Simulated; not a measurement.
# YbCu2Si2 (I4/mmm): equation of state, part 4 of 4

Aim: the bulk modulus of YbCu2Si2 (I4/mmm) from energies at several volumes around the relaxed one, with shape and atoms relaxed at each.

DFT PBE, scalar-relativistic, plane waves, PAW. Earlier steps stand in the parts before.

## 5. At 1.040 of the relaxed volume

Contents of input.yaml:

```yaml
crystal:
  lattice:
    - [-2.0203593157, 2.0203593157, 5.0448091939]
    - [2.0203593157, -2.0203593157, 5.0448091939]
    - [2.0203593157, 2.0203593157, -5.0448091939]
  atoms:
    - { symbol: Yb, position: [0.0, 0.0, 0.0] }
    - { symbol: Si, position: [0.6175945117, 0.6175945117, 0.0] }
    - { symbol: Si, position: [0.3824054883, 0.3824054883, 0.0] }
    - { symbol: Cu, position: [0.75, 0.25, 0.5] }
    - { symbol: Cu, position: [0.25, 0.75, 0.5] }
basis:
  ecutwfc: 420
  ecutrho_ratio: 4
kpoints:
  mp_grid: { grid: [14, 14, 14] }
hamiltonian:
  xc: pbe
scf:
  occupations: { method: gaussian, width: 0.05 }
output:
  forces: true
  stress: true
  eigenvalues: true
relax:
  f_tol: 0.01
  max_steps: 40
  cell: { stress_tol: 0.1, fix: [volume] }
```

Started as:

```bash
dft run input.yaml --threads 2 --pin off --max-ram 5120MiB --backend cpu --events-out ev --progress --plain --runs-dir out
```

Output:

```text
Warning: RAYON_NUM_THREADS=2 ignored (pool sized by the plan → 2); use --threads N
basis.fft_grid_basis auto: the FFT boxes are laid along the combinations [[1, 0, 1], [0, 1, 1], [0, 0, 1]] of the cell's own vectors, 4.041, 4.041 and 5.798 Å long. The dense box has 30×30×40 points. Along the cell's own vectors, as sized, it would have 40×40×40, 1.78 times as many. Of the 16 symmetry operations that the crystal satisfies within crystal.symmetry.tolerance (time reversal apart; of a slab, those that keep its plane) the dense box along the cell's own vectors carries 16, and the one as laid loses 12 of those. basis.fft_grid_basis: typed keeps the cell's own vectors: state it where this run's energies or levels are differenced outside the engine with another run's, or held beside a run that keeps those vectors.
Engine: dft, x86_64-unknown-linux-gnu
Pseudopotentials: kind: paw
Pseudopotential: Yb, paw, valence charge 24, recommended cutoff 420 eV (normal), Yb.paw
Pseudopotential: Si, paw, valence charge 4, recommended cutoff 420 eV (normal), Si.paw
Pseudopotential: Cu, paw, valence charge 19, recommended cutoff 420 eV (normal), Cu.paw
Functional definition: PBE
  parameter kappa = 0.804
  parameter beta = 0.06672455060314922
  exchange = pbe_x(kappa = kappa, mu = beta*pi^2/3)
  correlation = pbe_c(beta = beta)
Crystal: 5 atoms, lattice volume = 82.369 Å³
Basis set: ecut = 420 eV, 1637 PW (Γ), FFT grids on a1+a3, a2+a3, a3, exchange–correlation on 60×60×80 points (8 copies of the dense FFT grid, shifted against one another)
Bands: 42, of which v1, the nominal top of the filled ones, is band 35 counted from 1 (34 counted from 0)
Symmetry: 16 space group operations
Space group: I4/mmm (ITA 139), of the structure as read, at distance tolerance 4.4e-5 Å
k-points: 244 of 2744
Non-local potential: Yb, projectors of the file, l = 0: 3, l = 1: 2, l = 2: 2, l = 3: 3
Non-local potential: Si, projectors of the file, l = 0: 2, l = 1: 2, l = 2: 2
Non-local potential: Cu, projectors of the file, l = 0: 3, l = 1: 2, l = 2: 3, l = 3: 1
PAW form: soft (Blöchl's): semilocal exchange-correlation on the pseudo side does not see the compensation charge
PAW one-centre angular grid: Yb, 590 points (default); XC on 64 Gauss nodes
PAW one-centre angular grid: Si, 110 points (default); XC on 64 Gauss nodes
PAW one-centre angular grid: Cu, 590 points (default); XC on 64 Gauss nodes
Initial density: superposition of atomic densities (neutral atoms: chi_scale 0, normalization atom), corrected by the library's trained network
Initial wavefunctions: pseudopotential atomic-orbital guess
Functional: x = pbe(κ = 0.804, μ = 0.2195149727645171), c = pbe(β = 0.06672455060314922)
SCF iter   1: F=—  HF=-28319.421827 eV  |F-HF|=—  |Δ(HF+E_count)|=         —  Δρ=1.44e-2  dr2=1.70e-1  ethr=1.77e-3  ⟨swp⟩=6.2  Hψ=46142  notcnv=0  defer=27
preconditioner: auto → Kerker (q_TF=auto, 2.655 Å⁻¹)  [metal: Δε(μ)=0.005 eV  Ē_g=8.741 eV  σ=0.050 eV  W_gap=0.05  n_scr=32 (ndim 8)  ℏωp=29.5 eV  f_vac=0.000  D(μ)=2.44/eV (n_scr^D=14)]
SCF iter   2: F=—  HF=-28319.411101 eV  |F-HF|=—  |Δ(HF+E_count)|=   1.07e-2  Δρ=5.47e-3  dr2=2.84e-2  ethr=2.43e-4  ⟨swp⟩=2.0  Hψ=16698  notcnv=0  defer=417
SCF iter   3: F=—  HF=-28319.408843 eV  |F-HF|=—  |Δ(HF+E_count)|=   2.26e-3  Δρ=1.70e-3  dr2=3.82e-3  ethr=4.06e-5  ⟨swp⟩=1.7  Hψ=10629  notcnv=0  defer=417
SCF iter   4: F=—  HF=-28319.408339 eV  |F-HF|=—  |Δ(HF+E_count)|=   5.04e-4  Δρ=3.67e-4  dr2=1.62e-4  ethr=5.46e-6  ⟨swp⟩=2.2  Hψ=15499  notcnv=0  defer=417
SCF iter   5: F=—  HF=-28319.408438 eV  |F-HF|=—  |Δ(HF+E_count)|=   9.88e-5  Δρ=4.21e-4  dr2=9.03e-5  ethr=2.32e-7  ⟨swp⟩=2.0  Hψ=17582  notcnv=0  defer=417
SCF iter   6: F=—  HF=-28319.408403 eV  |F-HF|=—  |Δ(HF+E_count)|=   3.47e-5  Δρ=8.25e-5  dr2=6.90e-6  ethr=1.29e-7  ⟨swp⟩=2.4  Hψ=18219  notcnv=0  defer=417
SCF iter   7: F=—  HF=-28319.408409 eV  |F-HF|=—  |Δ(HF+E_count)|=   5.82e-6  Δρ=2.30e-5  dr2=5.34e-7  ethr=9.85e-9  ⟨swp⟩=2.0  Hψ=18075  notcnv=0  defer=417
SCF iter   8: F=—  HF=-28319.408408 eV  |F-HF|=—  |Δ(HF+E_count)|=   7.56e-7  Δρ=2.34e-5  dr2=4.75e-7  ethr=1.43e-10  ⟨swp⟩=11.2  Hψ=63592  notcnv=0
SCF iter   9: F=—  HF=-28319.408408 eV  |F-HF|=—  |Δ(HF+E_count)|=   6.82e-8  Δρ=1.25e-5  dr2=1.38e-7  ethr=6.79e-10  ⟨swp⟩=2.0  Hψ=11748  notcnv=0
SCF iter  10: F=-28319.408408 eV  HF=-28319.408408 eV  |F-HF|=4.56e-9  |Δ(HF+E_count)|=   2.10e-8  Δρ=1.82e-6  dr2=5.69e-9  ethr=1.43e-10  ⟨swp⟩=5.2  Hψ=40428  notcnv=0
SCF 1 converged in 10 iterations: F = -28319.408408 eV  dr2 = 5.69e-9
relax step   1: F+E_penalty+E_count = -28319.40840827 eV  Δ(F+E_penalty+E_count) = +0.000e0 eV  max|allowed force component| = 2.224e-2 eV/Å  Δτ_max = 0.0000 Å  P = -3.636 GPa  Ω = 82.369 Å³  fix = [volume]  reactions: volume -3.636 GPa  (10 SCF iters, dr2 threshold 1.00e-7 eV, accepted)
Initial density: handed on by an earlier stage of this run
Initial wavefunctions: those handed on with the density
iter 1 solved again at ethr=8.81e-8 eV; its pass at ethr=3.10e-3 eV (dr2=6.16e-5 eV) is discarded
SCF iter   1: F=—  HF=-28319.408592 eV  |F-HF|=—  |Δ(HF+E_count)|=         —  Δρ=2.83e-4  dr2=5.37e-5  ethr=8.81e-8  ⟨swp⟩=3.0  Hψ=55391  notcnv=0
preconditioner: auto → Kerker (q_TF=auto, 2.655 Å⁻¹)  [metal: Δε(μ)=0.001 eV  Ē_g=8.702 eV  σ=0.050 eV  W_gap=0.01  n_scr=32 (ndim 8)  ℏωp=29.5 eV  f_vac=0.000  D(μ)=3.00/eV (n_scr^D=32)]
SCF iter   2: F=—  HF=-28319.408594 eV  |F-HF|=—  |Δ(HF+E_count)|=   2.63e-6  Δρ=1.21e-4  dr2=1.13e-5  ethr=7.67e-8  ⟨swp⟩=1.0  Hψ=10248  notcnv=0
SCF iter   3: F=—  HF=-28319.408593 eV  |F-HF|=—  |Δ(HF+E_count)|=   9.80e-7  Δρ=3.01e-5  dr2=1.06e-6  ethr=1.62e-8  ⟨swp⟩=1.5  Hψ=12254  notcnv=0
SCF iter   4: F=—  HF=-28319.408593 eV  |F-HF|=—  |Δ(HF+E_count)|=   1.18e-7  Δρ=2.04e-5  dr2=3.48e-7  ethr=1.51e-9  ⟨swp⟩=2.0  Hψ=17933  notcnv=0
iter 5 did not close the SCF: its close was put off for the readings that it lacked (scf_convergence_deferred on its scf_iter line)
SCF iter   5: F=-28319.408593 eV  HF=-28319.408593 eV  |F-HF|=3.96e-8  |Δ(HF+E_count)|=   3.19e-8  Δρ=6.37e-6  dr2=5.01e-8  ethr=4.97e-10  ⟨swp⟩=2.0  Hψ=14132  notcnv=0
SCF iter   6: F=-28319.408593 eV  HF=-28319.408593 eV  |F-HF|=6.02e-8  |Δ(HF+E_count)|=   1.43e-8  Δρ=5.15e-6  dr2=2.32e-8  ethr=7.16e-11  ⟨swp⟩=4.0  Hψ=52499  notcnv=0
SCF 2 converged in 6 iterations: F = -28319.408593 eV  dr2 = 2.32e-8
relax step   2: F+E_penalty+E_count = -28319.40859326 eV  Δ(F+E_penalty+E_count) = -1.850e-4 eV  max|allowed force component| = 1.514e-2 eV/Å  Δτ_max = 0.0017 Å  P = -3.615 GPa  Ω = 82.369 Å³  fix = [volume]  reactions: volume -3.615 GPa  (6 SCF iters, dr2 threshold 6.97e-8 eV, accepted)
iter 1 solved again at ethr=2.85e-8 eV; its pass at ethr=3.10e-3 eV (dr2=2.00e-5 eV) is discarded
SCF iter   1: F=—  HF=-28319.408617 eV  |F-HF|=—  |Δ(HF+E_count)|=         —  Δρ=1.54e-4  dr2=1.80e-5  ethr=2.85e-8  ⟨swp⟩=3.0  Hψ=53871  notcnv=0
preconditioner: auto → Kerker (q_TF=auto, 2.655 Å⁻¹)  [metal: Δε(μ)=0.003 eV  Ē_g=8.703 eV  σ=0.050 eV  W_gap=0.04  n_scr=32 (ndim 8)  ℏωp=29.5 eV  f_vac=0.000  D(μ)=3.01/eV (n_scr^D=32)]
SCF iter   2: F=—  HF=-28319.408627 eV  |F-HF|=—  |Δ(HF+E_count)|=   9.51e-6  Δρ=6.96e-5  dr2=5.18e-6  ethr=2.57e-8  ⟨swp⟩=1.0  Hψ=10249  notcnv=0
SCF iter   3: F=—  HF=-28319.408623 eV  |F-HF|=—  |Δ(HF+E_count)|=   3.90e-6  Δρ=1.94e-5  dr2=4.94e-7  ethr=7.40e-9  ⟨swp⟩=2.0  Hψ=12363  notcnv=0
SCF iter   4: F=—  HF=-28319.408623 eV  |F-HF|=—  |Δ(HF+E_count)|=   5.81e-8  Δρ=1.51e-5  dr2=1.75e-7  ethr=7.06e-10  ⟨swp⟩=2.0  Hψ=18170  notcnv=0
SCF iter   5: F=—  HF=-28319.408623 eV  |F-HF|=—  |Δ(HF+E_count)|=   1.87e-8  Δρ=4.48e-6  dr2=2.39e-8  ethr=2.50e-10  ⟨swp⟩=2.0  Hψ=14316  notcnv=0
SCF iter   6: F=—  HF=-28319.408623 eV  |F-HF|=—  |Δ(HF+E_count)|=   6.89e-9  Δρ=2.13e-6  dr2=4.49e-9  ethr=2.05e-11  ⟨swp⟩=5.8  Hψ=49445  notcnv=0
SCF iter   7: F=-28319.408623 eV  HF=-28319.408623 eV  |F-HF|=8.95e-10  |Δ(HF+E_count)|=  3.42e-10  Δρ=6.33e-7  dr2=5.19e-10  ethr=6.42e-12  ⟨swp⟩=4.5  Hψ=36847  notcnv=0
SCF 3 converged in 7 iterations: F = -28319.408623 eV  dr2 = 5.19e-10
relax step   3: F+E_penalty+E_count = -28319.40862271 eV  Δ(F+E_penalty+E_count) = -2.945e-5 eV  max|allowed force component| = 4.639e-3 eV/Å  Δτ_max = 0.0012 Å  P = -3.605 GPa  Ω = 82.369 Å³  energy of the carried Pulay correction = +1.848e-17 eV  fix = [volume]  reactions: volume -3.605 GPa  (7 SCF iters, dr2 threshold 1.43e-8 eV, accepted)
Initial wavefunctions: pseudopotential atomic-orbital guess (no wavefunctions were taken with the density)
iter 1 solved again at ethr=1.15e-8 eV; its pass at ethr=3.10e-3 eV (dr2=8.06e-6 eV) is discarded
SCF iter   1: F=—  HF=-28319.408571 eV  |F-HF|=—  |Δ(HF+E_count)|=         —  Δρ=1.07e-4  dr2=1.96e-7  ethr=1.15e-8  ⟨swp⟩=4.6  Hψ=85513  notcnv=0
preconditioner: auto → Kerker (q_TF=auto, 2.655 Å⁻¹)  [metal: Δε(μ)=0.003 eV  Ē_g=8.703 eV  σ=0.050 eV  W_gap=0.03  n_scr=32 (ndim 8)  ℏωp=29.5 eV  f_vac=0.000  D(μ)=3.01/eV (n_scr^D=32)]
SCF iter   2: F=—  HF=-28319.408611 eV  |F-HF|=—  |Δ(HF+E_count)|=   3.97e-5  Δρ=5.44e-5  dr2=5.06e-8  ethr=2.80e-10  ⟨swp⟩=2.0  Hψ=15215  notcnv=0
SCF iter   3: F=—  HF=-28319.408622 eV  |F-HF|=—  |Δ(HF+E_count)|=   1.13e-5  Δρ=6.52e-7  dr2=2.07e-10  ethr=7.22e-11  ⟨swp⟩=1.7  Hψ=12325  notcnv=0
iter 4 did not close the SCF: its close was put off for the readings that it lacked (scf_convergence_deferred on its scf_iter line)
SCF iter   4: F=-28319.408622 eV  HF=-28319.408622 eV  |F-HF|=3.27e-11  |Δ(HF+E_count)|=  5.02e-10  Δρ=2.63e-7  dr2=5.58e-11  ethr=1.00e-12  ⟨swp⟩=2.0  Hψ=18096  notcnv=0
iter 5 did not close the SCF: its close was put off for the readings that it lacked (scf_convergence_deferred on its scf_iter line)
SCF iter   5: F=-28319.408622 eV  HF=-28319.408622 eV  |F-HF|=2.55e-11  |Δ(HF+E_count)|=  1.09e-11  Δρ=1.67e-7  dr2=3.65e-11  ethr=1.00e-12  ⟨swp⟩=1.1  Hψ=10263  notcnv=0
iter 6 did not close the SCF: its close was put off for the readings that it lacked (scf_convergence_deferred on its scf_iter line)
SCF iter   6: F=-28319.408622 eV  HF=-28319.408622 eV  |F-HF|=1.46e-11  |Δ(HF+E_count)|=  3.64e-12  Δρ=8.59e-8  dr2=8.95e-12  ethr=1.00e-12  ⟨swp⟩=1.1  Hψ=10274  notcnv=0
iter 7 did not close the SCF: its close was put off for the readings that it lacked (scf_convergence_deferred on its scf_iter line)
SCF iter   7: F=-28319.408622 eV  HF=-28319.408622 eV  |F-HF|=7.28e-12  |Δ(HF+E_count)|=  3.64e-12  Δρ=3.51e-8  dr2=1.24e-12  ethr=1.00e-12  ⟨swp⟩=1.1  Hψ=10290  notcnv=0
SCF iter   8: F=-28319.408622 eV  HF=-28319.408622 eV  |F-HF|=7.28e-12  |Δ(HF+E_count)|=  7.28e-12  Δρ=1.43e-8  dr2=1.50e-13  ethr=1.00e-12  ⟨swp⟩=3.1  Hψ=37481  notcnv=0
SCF 4 converged in 8 iterations: F = -28319.408622 eV  dr2 = 1.50e-13
relax step   4: F+E_penalty+E_count = -28319.40862228 eV  Δ(F+E_penalty+E_count) = +4.292e-7 eV  max|allowed force component| = 4.648e-3 eV/Å  Δτ_max = 0.0000 Å  P = -3.605 GPa  Ω = 82.369 Å³  fix = [volume]  reactions: volume -3.605 GPa  stress off target by 1.08e-2 GPa on what of the cell is left free  SCF on the basis re-selected at this cell (its energy is not comparable with the rows above)  (8 SCF iters)
basis re-selected at this cell: Δ(F+E_penalty+E_count) = +4.292e-7 eV, ΔP = +0.000 GPa vs the last step (what re-selecting the basis moved, of the pressure what is left beyond the Pulay correction that the steps carried, after the strain that the cell walked since its last selection, with what the two solves' SCF thresholds leave and, on support functions, any second-order correction that the steps lacked; it is no measure of the basis error at this ecutwfc). This SCF's stress stands 1.08e-2 GPa from its target on what of the cell is left free (relax.cell.stress_tol is 1.00e-1 GPa) and its largest allowed force component is 4.65e-3 eV/Å (relax.f_tol is 1.00e-2 eV/Å): within both
SCF converged after 8 iterations
Free energy (F): -28319.408622 eV
Harris-Foulkes:  -28319.408622 eV  (|F-HF|=7.28e-12)
Internal energy: -28319.404857 eV  (E = F + TS)
E sigma→0 (E₀):  -28319.406740 eV
Entropy (-TS):   -0.003765 eV (-0.753 meV/atom)
Fermi energy:    12.903347 eV
--- Per-component energies (eV) ---
  E_band       = -766.880663
  E_kinetic    = 1039.331430
  E_local      = -16301.296377  (includes V_loc(G=0)·N_el)
  E_nonlocal   = 1363.521096
  E_hartree    = 7218.811549
  E_xc         = -456.921772
  E_vxc        = -533.546810  (∫ρ·V_xc dr)
  E_paw        = -11693.860488  (= ΣΔE_a)
  E_vpaw       = -772.513665  (= ΣTr[D̂ρ^β])
  E_aug_tail   = 0.000544  (compensation charges beyond the density's cutoff)
  E_ewald      = -9488.990838
  E_smearing   = -0.003765  (= −TS)
  E_closure    = -0.000000  (closes the sum)
  Σ components = -28319.408622   (vs F -28319.408622, Δ=0.00e0)
--- Forces (eV/Å), atoms counted from 1 ---
  atom   1  Yb     0.00000000    -0.00000000    -0.00000000
  atom   2  Si    -0.00000000     0.00000000     0.00464796
  atom   3  Si     0.00000000     0.00000000    -0.00464796
  atom   4  Cu     0.00000000    -0.00000000     0.00000000
  atom   5  Cu    -0.00000000    -0.00000000    -0.00000000
  max |Σ_I F_I| component: 4.16e-17 eV/Å
--- Stress (GPa, compression-positive) ---
       -3.610062      -0.000000      -0.000000
       -0.000000      -3.610062      -0.000000
        0.000000      -0.000000      -3.593827
  P = ⅓ Tr σ = -3.6047 GPa (-36.047 kbar)
--- Band table (eV; the first three rows and the last of 244) ---
  k-point 0: bands = ["-100.2372", "-100.2355", "-57.6168", "-57.6145", "-57.5947", "-57.5947", "-57.5817", "-57.5817", "-38.3105", "-10.6268", "-10.5926", "-10.5926", "2.0680", "6.2312", "7.1503", "8.7938", "8.7938", "8.9516", "9.5025", "9.6713", "9.6713", "9.7858", "10.0356", "10.0627", "10.4582", "11.5959", "11.5959", "12.4336", "12.4336", "12.5566", "12.5729", "12.6442", "12.6442", "12.6540", "13.0814", "13.9638", "13.9638", "15.5775", "16.4317", "16.5433", "16.8605", "18.3310"]
  k-point 1: bands = ["-100.2371", "-100.2356", "-57.6168", "-57.6146", "-57.5948", "-57.5940", "-57.5824", "-57.5816", "-38.3104", "-10.6258", "-10.5974", "-10.5963", "2.1573", "6.2182", "7.2210", "8.7117", "8.8162", "8.9873", "9.3926", "9.6386", "9.7743", "9.8253", "10.0238", "10.0375", "10.3184", "11.4445", "11.5467", "12.3633", "12.3997", "12.5790", "12.5844", "12.6424", "12.6433", "12.6555", "12.7671", "13.5058", "14.5022", "16.0241", "16.5320", "16.6632", "17.3845", "18.2775"]
  k-point 2: bands = ["-100.2370", "-100.2357", "-57.6166", "-57.6147", "-57.5949", "-57.5920", "-57.5844", "-57.5815", "-38.3099", "-10.6231", "-10.6103", "-10.6069", "2.4132", "6.1880", "7.4011", "8.5260", "8.8822", "9.0574", "9.2855", "9.4441", "9.7548", "9.9690", "9.9763", "10.0089", "10.0447", "11.2472", "11.4106", "12.0134", "12.2501", "12.5897", "12.5941", "12.6137", "12.6378", "12.6413", "12.6578", "12.9295", "15.4696", "16.5976", "16.7557", "17.1255", "18.0548", "18.8744"]
  k-point 243: bands = ["-100.2372", "-100.2355", "-57.6168", "-57.6145", "-57.5947", "-57.5947", "-57.5817", "-57.5817", "-38.3105", "-10.6345", "-10.5927", "-10.5927", "3.3175", "3.5894", "8.0518", "8.8276", "8.8276", "8.9625", "9.2016", "9.5659", "9.5678", "9.5678", "10.0647", "10.4581", "11.3087", "11.3087", "12.5509", "12.5699", "12.5699", "12.5789", "12.5972", "12.6213", "12.7553", "12.7553", "13.0530", "15.0004", "15.4388", "15.4388", "15.9288", "16.8104", "17.6618", "17.6618"]
--- Relaxed structure (3 steps of the walk, 3 accepted, 1 SCFs on fresh bases) ---
  F+E_penalty+E_count = -28319.40862228 eV   max|allowed force component| = 4.648e-3 eV/Å   (the final SCF, on the basis selected at the relaxed cell)
  cell:  # Å, volume = 82.3687 Å³
    - [-2.0226916132664066, 2.0226916132664066, 5.0331819021844995]
    - [2.0226916132664066, -2.0226916132664066, 5.0331819021844995]
    - [2.0226916132664066, 2.0226916132664066, -5.0331819021844995]
  atoms:
    - { symbol: Yb, position: [1.2894864374214377e-20, 1.2894864374214407e-20, 2.420389512608278e-35] }
    - { symbol: Si, position: [0.6178785746065301, 0.6178785746065301, -1.311116505431528e-35] }
    - { symbol: Si, position: [0.3821214253934699, 0.3821214253934699, -1.4940716941003998e-36] }
    - { symbol: Cu, position: [0.75, 0.2500000000000001, 0.5] }
    - { symbol: Cu, position: [0.2500000000000001, 0.75, 0.5] }
```

Run time: 31 s. Hardware: 2 threads of AMD EPYC 9R45 (Zen 5), shared host; peak memory 0.94 GiB.

The steps of the relaxation:

```tsv
step	energy from step 1 (meV/atom)	largest force component (eV/Å)	pressure (GPa)	volume (Å³/atom)
1	0.0	0.022	-3.64	16.474
2	0.0	0.015	-3.62	16.474
3	0.0	0.005	-3.60	16.474
4	0.0	0.005	-3.60	16.474
```

Step 1 is the start. Step 4 repeats the geometry before it on a plane-wave basis chosen anew for the final cell, which leaves the energy as it was.

This gives: volume 16.474 Å³/atom, pressure -3.60 GPa, a metal on this mesh.

## 6. Energy and pressure against volume

Energies have the smearing extrapolated to zero and count from the lowest point.

```tsv
volume (Å³/atom)	energy (meV/atom)	pressure (GPa)	gap (eV)
15.207	8.64	4.52	metal
15.523	2.10	2.15	metal
15.840	0.00	0.02	metal
16.157	1.90	-1.90	metal
16.474	7.36	-3.60	metal
```

volume (Å³/atom), energy (meV/atom) and a bar:
```
    15.21        8.6 ##############################
    15.52        2.1 #######
    15.84        0.0 
    16.16        1.9 #######
    16.47        7.4 ##########################
```

## 7. Outcome

This closing draws on all 4 parts.

```
          quantity           value
                V0  15.842 Å³/atom
                B0         101 GPa
               B0′             4.5
scatter of the fit  0.001 meV/atom
```

The fitted minimum lies at 15.84 Å³/atom, and the bulk modulus is 101 GPa. One per cent of compression takes about 1.0 GPa. These are values at 0 K without zero-point motion. Spin polarisation wasn't allowed in this run. No U acts on the 4f shell, so its levels can lie too near the Fermi level. Spin–orbit coupling is left out, though the cell holds Yb; it splits the 4f levels.
